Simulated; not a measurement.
**AlGaPH (singlet): relaxing a cheap start**

Where does this start of AlGaPH (singlet) end when it is relaxed?

Computed with an electronic-structure code, Gaussian basis. Level: RKS PBE0/def2-TZVP.

### 1 The system as given

4 atoms, charge 0, spin multiplicity 1.

Atoms are counted from 1 here; the program's logs count them from 0.

Bond lengths: Al1–P2 2.291 Å, P2–Ga3 2.417 Å, P2–H4 1.415 Å. Angles: Al1–P2–Ga3 168.7°, Al1–P2–H4 84.3°, Ga3–P2–H4 84.3°.

As a file:

```xyz
4
AlGaHP
Al   -2.3140   -0.2166   -0.0013
P    -0.0369   -0.4697   -0.0003
Ga    2.3711   -0.2594   -0.0001
H    -0.0202    0.9456    0.0016
```

The start was built by rule and, where that kept it together, relaxed with GFN2-xTB. Sticks and bond lists go by distance. No spin-orbit coupling is included. 

### 2 The run

in.yaml

```yaml
crystal:
  periodic: [false, false, false]
  atoms:
    - {symbol: Al, position_ang: [-2.313972, -0.216576, -0.001261]}
    - {symbol: P, position_ang: [-0.036933, -0.469676, -0.000271]}
    - {symbol: Ga, position_ang: [2.371089, -0.259369, -0.000081]}
    - {symbol: H, position_ang: [-0.020184, 0.945621, 0.001613]}
basis:
  gaussian: {orbitals: def2-TZVP}
hamiltonian: {xc: pbe0}
relax: {f_tol: 0.004, max_steps: 80}
```

Command:

```console
$ dft run in.yaml --threads 1 --pin off --events-out ev --progress --plain --max-ram 2176MiB
```

The program printed (excerpt; [...] marks lines left out):

```text
Functional definition: PBE0
  name "PBE0"
  cite "Adamo & Barone, J. Chem. Phys. 110, 6158 (1999) doi:10.1063/1.478522"
  cite "Perdew, Burke & Ernzerhof, Phys. Rev. Lett. 77, 3865 (1996) doi:10.1103/PhysRevLett.77.3865"
  parent pbe
[...]
1018 factors; their error is unknown
[...]
mean field -68266.49736428 eV, -2508.7475054433 hartree, gradient 1.5e-5 eV, S^2 0.000000; 0 other end points of the search recorded, 0 dependent functions left out
[...]
reference -68266.49738913 eV, -2508.7475063567 hartree; 30, 30 occupied and 98, 98 virtual orbitals, 1018 factors
relax step   1: F+E_penalty+E_count = -68266.49736428 eV  Δ(F+E_penalty+E_count) = +0.000e0 eV  max|allowed force component| = 7.167e-1 eV/Å  Δτ_max = 0.0000 Å  (27 SCF iters, accepted)
[...]
relax step   4: F+E_penalty+E_count = -68266.52555355 eV  Δ(F+E_penalty+E_count) = -3.494e-3 eV  max|allowed force component| = 1.253e-1 eV/Å  Δτ_max = 0.0544 Å  (31 SCF iters, accepted)
[...]
relax step   7: F+E_penalty+E_count = -68266.53035011 eV  Δ(F+E_penalty+E_count) = -7.493e-5 eV  max|allowed force component| = 5.391e-3 eV/Å  Δτ_max = 0.0049 Å  (28 SCF iters, accepted)
[...]
relax step  10: F+E_penalty+E_count = -68266.58777020 eV  Δ(F+E_penalty+E_count) = -3.360e-2 eV  max|allowed force component| = 2.256e-1 eV/Å  Δτ_max = 0.1949 Å  (31 SCF iters, accepted)
[...]
relax step  13: F+E_penalty+E_count = -68266.63414833 eV  Δ(F+E_penalty+E_count) = -5.583e-3 eV  max|allowed force component| = 1.059e-1 eV/Å  Δτ_max = 0.1143 Å  (30 SCF iters, accepted)
[...]
relax step  14: F+E_penalty+E_count = -68266.63545032 eV  Δ(F+E_penalty+E_count) = -1.302e-3 eV  max|allowed force component| = 1.542e-2 eV/Å  Δτ_max = 0.0322 Å  (27 SCF iters, accepted)
[...]
relax step  15: F+E_penalty+E_count = -68266.63548519 eV  Δ(F+E_penalty+E_count) = -3.487e-5 eV  max|allowed force component| = 3.023e-3 eV/Å  Δτ_max = 0.0075 Å  (28 SCF iters, accepted)
1018 factors; their error is unknown
mean field -68266.63548519 eV, -2508.7525812931 hartree, gradient 8.6e-5 eV, S^2 0.000000; 1 other end points of the search recorded, 0 dependent functions left out
[...]
reference -68266.63550970 eV, -2508.7525821940 hartree; 30, 30 occupied and 98, 98 virtual orbitals, 1018 factors
Total energy: -68266.63550970 eV, -2508.7525821940 hartree
Atom 0 at    -2.005589    -0.568292    -0.362912 Å, force     0.000330    -0.000006     0.000342 eV/Å
Atom 1 at    -0.005207    -0.014938     0.756070 Å, force    -0.002551     0.002682    -0.000932 eV/Å
Atom 2 at     2.035778    -0.598314    -0.355841 Å, force     0.000952     0.000347    -0.000845 eV/Å
Atom 3 at    -0.024983     1.181544    -0.037317 Å, force     0.001269    -0.003023     0.001435 eV/Å
Dipole moment:     0.137969    -0.106519    -0.181499 e Å
```

Run time: 80 s. Hardware: 1 thread of Arm Neoverse V1, shared host; peak memory 0.27 GiB.

Energy and force along the way:

```csv
step,energy from step 1 (eV),largest force component (eV/Å)
1,0.0000,0.7167
2,-0.0205,0.1758
3,-0.0247,0.0774
4,-0.0282,0.1253
5,-0.0320,0.0177
6,-0.0329,0.0256
7,-0.0330,0.0054
8,-0.0360,0.0445
9,-0.0568,0.1489
10,-0.0904,0.2256
11,-0.1196,0.2944
12,-0.1312,0.1288
13,-0.1368,0.1059
14,-0.1381,0.0154
15,-0.1381,0.0030
```

Bond lengths before and after, largest changes first:

```csv
bond,before (Å),after (Å),change (Å)
Al1–P2,2.291,2.358,+0.067
P2–Ga3,2.417,2.396,-0.021
P2–H4,1.415,1.436,+0.020
```

Mulliken charges at the end point, from the report:

```csv
atom,value (e)
Al1,0.15
P2,-0.45
Ga3,0.21
H4,0.08
```

At the end: Bond lengths: Al1–P2 2.358 Å, P2–Ga3 2.396 Å, P2–H4 1.436 Å. Angles: Al1–P2–Ga3 116.4°, Al1–P2–H4 85.5°, Ga3–P2–H4 87.6°.

### 3 Outcome

```
                  quantity           value
                     steps              15
             energy gained        0.138 eV
shift from the start (rms)         0.613 Å
              total energy  -68266.6355 eV
             dipole moment          1.21 D
```

In words: The bonds of the start are those of the end. Al1–P2 went from 2.291 to 2.358 Å. No vibrations were run, so this is a stationary point, not a proven minimum, and this spin need not be the ground state's.
